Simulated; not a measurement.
Crystal: Mn2Ge.

```
CELL_PARAMETERS angstrom
0.00000 2.73096 2.73096
2.73096 0.00000 2.73096
2.73096 2.73096 0.00000
ATOMIC_POSITIONS crystal
Ge 0.75000 0.75000 0.75000
Mn 0.25000 0.25000 0.25000
Mn 0.00000 0.00000 0.00000
```

The cell comes from a database or a generator and needn't be the stable form of this composition.

| Quantity | Value |
| --- | --- |
| Program | unnamed code |
| Task | single point |
| Functional | PBE |
| Potentials or basis | all-electron LAPW, scalar-relativistic |
| Cutoff | 342 eV (chosen from the basis error) |
| Basis error allowed | 0.001 eV/atom |
| k mesh | 8 × 8 × 8 |
| Occupations | fermi-dirac, width 0.05 eV |
| Spin | collinear spin, ferromagnetic start |
| Starting moments | [0.0, 4.0, 4.0] μB |

On this cell: pressure 8.0 GPa; largest force zero by symmetry; net moment 0.00 μB per cell; site moments Ge -0.04; Mn +1.75, -1.67 μB; band gap on the k mesh none (metal or under the smearing width).

The same run follows on a disturbed copy (atoms moved at random, drawn with an rms of 0.05 Å):

```
CELL_PARAMETERS angstrom
0.00000 2.73096 2.73096
2.73096 0.00000 2.73096
2.73096 2.73096 0.00000
ATOMIC_POSITIONS crystal
Ge 0.75842 0.75429 0.74740
Mn 0.22906 0.26001 0.24801
Mn 0.99381 0.99285 0.99771
```

Question: What changes?

Answer: The energy (extrapolated to zero smearing) moves by +19.0 meV/atom; pressure 8.5 GPa; largest force 1.080 eV/Å; net moment 0.00 μB per cell; site moments Ge -0.04; Mn +1.71, -1.62 μB; band gap on the k mesh none (metal or under the smearing width).

Forces in eV/Å, atoms in the order of the input:
```
Ge  -0.335 -0.598 -0.834
Mn  -0.240  0.327  0.090
Mn   0.575  0.271  0.744
```

Stress tensor (GPa, compression positive):
```
8.36 3.87 2.57
3.87 8.72 1.54
2.57 1.54 8.36
```

Caveats: the starting moments weren't kept.

Of two timed runs behind this (PBE single point; inputs of 3 atoms), the shorter took 21 s of wall time and the longer 2.7 min, on 4 threads of AMD EPYC 7B13 (Zen 3). Launch command: `dft run input.yaml --threads 4 --pin off --max-ram 12288MiB --backend cpu --events-out ev --progress --plain --runs-dir out`. The hosts were shared, and the program was a development build.
